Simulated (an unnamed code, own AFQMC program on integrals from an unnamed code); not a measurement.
# GeH₄+ (doublet): quantum Monte Carlo beside coupled cluster at scale of all distances = 2.017, 6-31G, part 3 of 3

unnamed code, Gaussian basis, and an in-house AFQMC program on its integrals; all values are calculated; 6-31G, frozen cores. Earlier steps stand in the parts before.

### Step 20. CCSDTQ on ROHF

in.yaml reads:

```yaml
crystal:
  periodic: [false, false, false]
  atoms:
    - {symbol: Ge, position_ang: [0.000000, 0.000000, 0.000000]}
    - {symbol: H, position_ang: [1.132149, 2.085427, 2.082736]}
    - {symbol: H, position_ang: [-1.149413, -2.076884, 2.081816]}
    - {symbol: H, position_ang: [-1.127954, 2.079159, -2.091262]}
    - {symbol: H, position_ang: [1.145219, -2.087702, -2.073290]}
basis:
  gaussian: {orbitals: 6-31G}
total_charge: 1
magnetization: {spin_polarized: false, initial_magnetization: 1}
correlation: {method: ccsdtq, electrons: outside_noble_gas}
```

Launch:

```
$ dft run in.yaml --threads 1 --pin off --events-out ev --progress --plain --max-ram 16896MiB --backend cuda --devices 0, --max-vram 18GiB
```

The log of the run:

```text
Functional definition: HF
  name "HF"
  cite "Fock, Z. Phys. 61, 126 (1930) doi:10.1007/BF01340294"
  parent pbe
  exchange = exact_x
  correlation = 0
608 factors; integrals over basis functions are off by at most 4.4e-8 eV
mean field evaluation 1: about -56501.1348 eV, gradient 4.0e0 eV
mean field evaluation 2: about -56501.1389 eV, gradient 4.0e0 eV
mean field evaluation 4: about -56501.3630 eV, gradient 9.0e-1 eV
mean field evaluation 8: about -56501.3802 eV, gradient 7.3e-2 eV
mean field evaluation 16: about -56501.3803 eV, gradient 4.1e-4 eV
mean field evaluation 32: about -56501.3763 eV, gradient 4.1e-1 eV
mean field evaluation 64: about -56501.1348 eV, gradient 4.0e0 eV
mean field evaluation 96: about -56500.1547 eV, gradient 1.2e-6 eV
mean field evaluation 128: about -56501.5330 eV, gradient 1.3e0 eV
mean field evaluation 160: about -56503.2091 eV, gradient 1.3e-2 eV
mean field evaluation 192: about -56501.3646 eV, gradient 6.9e-1 eV
mean field evaluation 224: about -56502.9573 eV, gradient 3.2e0 eV
mean field evaluation 256: about -56501.3722 eV, gradient 5.3e-1 eV
mean field evaluation 288: about -56499.0686 eV, gradient 4.5e0 eV
mean field evaluation 320: about -56496.0034 eV, gradient 1.0e1 eV
mean field evaluation 352: about -56501.0859 eV, gradient 4.2e0 eV
mean field evaluation 384: about -56500.4368 eV, gradient 5.2e-1 eV
mean field evaluation 416: about -56500.0714 eV, gradient 1.3e0 eV
mean field evaluation 448: about -56500.1547 eV, gradient 8.6e-3 eV
mean field evaluation 480: about -56497.7799 eV, gradient 4.4e0 eV
mean field evaluation 512: about -56498.3877 eV, gradient 1.1e-1 eV
mean field evaluation 544: about -56498.8512 eV, gradient 2.2e-3 eV
mean field evaluation 576: about -56500.9271 eV, gradient 4.9e0 eV
mean field evaluation 608: about -56501.3197 eV, gradient 2.6e-3 eV
mean field evaluation 640: about -56500.4506 eV, gradient 6.8e-2 eV
mean field evaluation 672: about -56500.1547 eV, gradient 5.3e-4 eV
mean field evaluation 704: about -56497.7292 eV, gradient 8.0e0 eV
mean field evaluation 736: about -56497.6880 eV, gradient 6.2e0 eV
mean field evaluation 768: about -56498.8756 eV, gradient 4.1e-4 eV
mean field evaluation 800: about -56499.4011 eV, gradient 7.6e0 eV
mean field evaluation 832: about -56500.5829 eV, gradient 5.3e0 eV
mean field evaluation 864: about -56500.1547 eV, gradient 5.6e-4 eV
mean field evaluation 896: about -56498.8109 eV, gradient 6.4e0 eV
mean field evaluation 928: about -56499.2618 eV, gradient 4.1e0 eV
mean field evaluation 960: about -56496.4368 eV, gradient 1.2e1 eV
mean field evaluation 992: about -56500.4507 eV, gradient 2.7e-2 eV
mean field evaluation 1024: about -56500.7765 eV, gradient 4.6e0 eV
mean field evaluation 1056: about -56500.4507 eV, gradient 5.0e-4 eV
mean field evaluation 1088: about -56498.8508 eV, gradient 1.2e-1 eV
mean field evaluation 1120: about -56498.8756 eV, gradient 6.6e-4 eV
mean field evaluation 1152: about -56498.0583 eV, gradient 4.9e0 eV
mean field evaluation 1184: about -56501.4957 eV, gradient 1.7e-4 eV
mean field evaluation 1216: about -56500.4476 eV, gradient 4.8e-1 eV
mean field evaluation 1248: about -56500.4507 eV, gradient 2.5e-4 eV
mean field evaluation 1280: about -56498.4993 eV, gradient 1.9e0 eV
mean field evaluation 1312: about -56498.8756 eV, gradient 1.6e-2 eV
mean field evaluation 1344: about -56497.5466 eV, gradient 1.0e0 eV
mean field evaluation 1376: about -56498.3866 eV, gradient 1.7e-1 eV
mean field evaluation 1408: about -56501.0534 eV, gradient 4.7e-4 eV
mean field -56503.20911687 eV, -2076.4546357943 hartree, gradient 8.5e-6 eV, S^2 0.750000; 18 other end points of the search recorded, 0 dependent functions left out
[... 10 lines left out ...]
determinant -56503.20911687 eV, -2076.4546357943 hartree, with singles and doubles -56509.54116114 eV, -2076.6873341293 hartree
determinant -56502.77147751 eV, -2076.4385528446 hartree, with singles and doubles -56509.12296781 eV, -2076.6719658078 hartree
determinant -56502.68287321 eV, -2076.4352966965 hartree, with singles and doubles -56509.03246258 eV, -2076.6686398018 hartree
determinant -56501.49572940 eV, -2076.3916699662 hartree, with singles and doubles -56509.06137323 eV, -2076.6697022487 hartree
determinant -56501.38850482 eV, -2076.3877295355 hartree, with singles and doubles -56509.16703515 eV, -2076.6735852527 hartree
determinant -56501.38031912 eV, -2076.3874287165 hartree, with singles and doubles -56508.65659125 eV, -2076.6548267852 hartree
determinant -56501.31968819 eV, -2076.3852005710 hartree, with singles and doubles -56510.19766215 eV, -2076.7114600964 hartree
determinant -56501.05339972 eV, -2076.3754146504 hartree, with singles and doubles -56508.28323993 eV, -2076.6411063774 hartree
determinant -56500.45073104 eV, -2076.3532669847 hartree, with singles and doubles -56511.09707324 eV, -2076.7445128443 hartree
determinant -56500.15465986 eV, -2076.3423865696 hartree, with singles and doubles -56509.01103357 eV, -2076.6678523003 hartree
determinant -56503.20911687 eV, -2076.4546357943 hartree, with singles and doubles -56509.90140390 eV, -2076.7005728066 hartree
determinant -56501.49572940 eV, -2076.3916699662 hartree, with singles and doubles -56511.22445382 eV, -2076.7491939942 hartree
determinant -56501.38031912 eV, -2076.3874287165 hartree, with singles and doubles -56508.59180297 eV, -2076.6524458600 hartree
determinant -56500.45073104 eV, -2076.3532669847 hartree, with singles and doubles -56511.33298119 eV, -2076.7531823015 hartree
determinant -56501.31968819 eV, -2076.3852005710 hartree, with singles and doubles -56510.19766167 eV, -2076.7114600785 hartree
determinant -56501.31968819 eV, -2076.3852005710 hartree, with no singles and doubles
unrestricted determinant -56510.40269183 eV, -2076.7189947981 hartree, S^2 2.6627
14 core orbitals not correlated: weight in the atoms' cores, before any rotation towards them, 1.000 or more for the frozen orbitals, at most 0.000 for the correlated occupied ones
[... 1 line left out ...]
second order -5.66218344 eV of doubles, -1.36767650 eV of singles
[... 299 lines left out ...]
the amplitudes didn't converge, or were refused; trying again from the screening CCSD amplitudes
[... 299 lines left out ...]
Error: not converged in 300 cycles: update norm 1.579e-3, energy change -2.998e-3 eV, smallest ratio of the change in the update to the step in singles and doubles: 2.3e-3
```

It took 2.9 min on 1 × NVIDIA H100 80GB HBM3 with 1 thread of AMD EPYC 7R13 (Zen 3), shared host; peak host memory 1.5 GiB.

The run did not converge; it gives no energy for the table.

### Step 21. Phaseless AFQMC, CISD trial on ROHF

It reads the integrals that the CCSD(T) run on this determinant wrote.

Launch:

```
$ afqmc ham --method phaseless --trial cisd --walkers 4000 --populations 20 --least-time 60 --time-step 0.005 --steps-per-block 50 --equilibration-blocks 40 --max-blocks 4000 --target-error 0.00032 --factor-cut 1e-05 --start spin_pure --seed 4682 --release-times 0.24,0.51,0.99,1.62,2.4 --release-step 0.03 --release-every 3 --taylor-order 6
```

The log of the run:

```text
orbitals 23  electrons 4 3  factors 142 of 390
reference energy -2076.35326015 Eh
Error: the cluster equations did not converge
```

Hardware: 1 × NVIDIA H100 80GB HBM3 with 2 threads of AMD EPYC 7R13 (Zen 3), shared host.

No energy. The run doesn't count as converged. Caveats: large difference.

### Step 22. Phaseless AFQMC, single-determinant trial on ROHF

It reads the integrals that the CCSD(T) run on this determinant wrote.

Launch:

```
$ afqmc ham --method phaseless --trial hf --walkers 4000 --populations 20 --least-time 40 --time-step 0.005 --steps-per-block 20 --equilibration-blocks 160 --max-blocks 4000 --target-error 0.0016 --factor-cut 1e-05 --start spin_pure --seed 7967 --taylor-order 6
```

The log of the run:

```text
orbitals 23  electrons 4 3  factors 142 of 390
reference energy -2076.35326015 Eh
energy of the start -2076.353260 Eh
 block  time / (1/Eh)  mean weight  energy / Eh
     1     0.100  1.0004  -2076.366842
     2     0.200  1.0005  -2076.378847
     3     0.300  1.0004  -2076.389780
     4     0.400  1.0004  -2076.400179
     5     0.500  1.0004  -2076.409768
     6     0.600  1.0003  -2076.419077
     7     0.700  1.0004  -2076.428023
     8     0.800  1.0005  -2076.437191
     9     0.900  1.0004  -2076.445679
    10     1.000  1.0003  -2076.453041
    12     1.200  1.0005  -2076.466284
    23     2.300  1.0002  -2076.527115
    34     3.400  1.0000  -2076.567448
    45     4.500  1.0002  -2076.584071
    56     5.600  1.0002  -2076.589730
    67     6.700  1.0000  -2076.601307
    78     7.800  1.0000  -2076.601427
    89     8.900  0.9998  -2076.597854
   100    10.000  1.0002  -2076.600819
   111    11.100  1.0002  -2076.599598
   122    12.200  0.9998  -2076.601747
   133    13.300  1.0005  -2076.597428
   144    14.400  1.0000  -2076.580625
   155    15.500  0.9998  -2076.593785
   166    16.600  1.0001  -2076.591963
   177    17.700  1.0002  -2076.592825
   188    18.800  1.0002  -2076.596447
   199    19.900  1.0001  -2076.592727
   210    21.000  0.9997  -2076.585535
   221    22.100  0.9999  -2076.580479
   232    23.200  1.0000  -2076.585535
   243    24.300  1.0001  -2076.581629
   254    25.400  1.0002  -2076.585388
   265    26.500  1.0001  -2076.593434
   276    27.600  0.9999  -2076.584791
   287    28.700  1.0005  -2076.576868
   298    29.800  0.9999  -2076.576090
   309    30.900  1.0003  -2076.585486
   320    32.000  1.0000  -2076.590759
   331    33.100  1.0004  -2076.581574
   342    34.200  1.0002  -2076.579738
   353    35.300  1.0003  -2076.598865
   364    36.400  1.0000  -2076.575953
   375    37.500  0.9998  -2076.573026
   386    38.600  1.0003  -2076.581458
   397    39.700  1.0002  -2076.575040
   408    40.800  0.9996  -2076.571248
   419    41.900  1.0001  -2076.579337
   430    43.000  1.0005  -2076.573778
   441    44.100  0.9999  -2076.570506
   452    45.200  1.0001  -2076.574014
   463    46.300  0.9995  -2076.570304
error from the spread of 20 populations
energy -2076.581376 +/- 0.001793 Eh
```

Hardware: 1 × NVIDIA H100 80GB HBM3 with 2 threads of AMD EPYC 7R13 (Zen 3), shared host.

Energy -56506.6579 ± 0.0488 eV. Caveats: constraint bias not in the error; large difference.

### Step 23. All levels side by side

The full CI on restricted orbitals is not used as the yardstick for these unrestricted rows.

On the UHF determinant, counted from CCSDTQ (a yardstick, not exact):

| level | energy (eV) | from CCSDTQ (kcal/mol) | statistical error (kcal/mol) |
| --- | --- | --- | --- |
| HF | -56510.4025 | +23.89 |  |
| MP2 | -56510.9442 | +11.40 |  |
| CCSD | -56511.3733 | +1.50 |  |
| CCSD(T) | -56511.4035 | +0.81 |  |
| CCSDT(Q) | -56511.4342 | +0.10 |  |
| CCSDTQ | -56511.4385 | 0.00 |  |
| Phaseless AFQMC, CISD trial, step 0.005, 4000 walkers | -56511.4097 | +0.66 | 0.06 |
| Phaseless AFQMC, single-determinant trial, step 0.005, 4000 walkers | -56511.3649 | +1.70 | 0.28 |

On the ROHF determinant, counted from full CI in the determinant's symmetry (exact for this spin and basis):

| level | energy (eV) | from full CI (kcal/mol) | statistical error (kcal/mol) |
| --- | --- | --- | --- |
| HF | -56500.4505 | +253.48 |  |
| MP2 | -56507.4803 | +91.37 |  |
| CCSD | -56511.3328 | +2.53 |  |
| CCSD(T) | -56512.4296 | -22.77 |  |
| full CI | -56511.4424 | 0.00 |  |
| Phaseless AFQMC, single-determinant trial, step 0.005, 4000 walkers | -56506.6579 | +110.33 | 1.13 |

The functionals' totals stand on their own zeros and serve differences with other points: PBE -56544.892 eV; r2SCAN -56552.795 eV; PBE0 -56546.433 eV; B3LYP -56555.091 eV; wB97M-V -56549.777 eV; B2PLYP -56542.141 eV.

### Step 24. Results

The summary covers parts 1 to 3.

```
                                                      quantity                    value
                                    CCSD(T) on UHF from CCSDTQ           +0.81 kcal/mol
                Phaseless AFQMC, CISD trial on UHF from CCSDTQ    +0.66 ± 0.06 kcal/mol
  Phaseless AFQMC, single-determinant trial on UHF from CCSDTQ    +1.70 ± 0.28 kcal/mol
                                  CCSD(T) on ROHF from full CI          -22.77 kcal/mol
Phaseless AFQMC, single-determinant trial on ROHF from full CI  +110.33 ± 1.13 kcal/mol
```

In words: On UHF the phaseless walk with the CISD trial lies +0.66 kcal/mol from CCSDTQ, 11 times its error bar. A single-determinant trial moves the result by +1.03 kcal/mol. Error bars are statistical and leave out the constraint, the time step and what remains of the start.
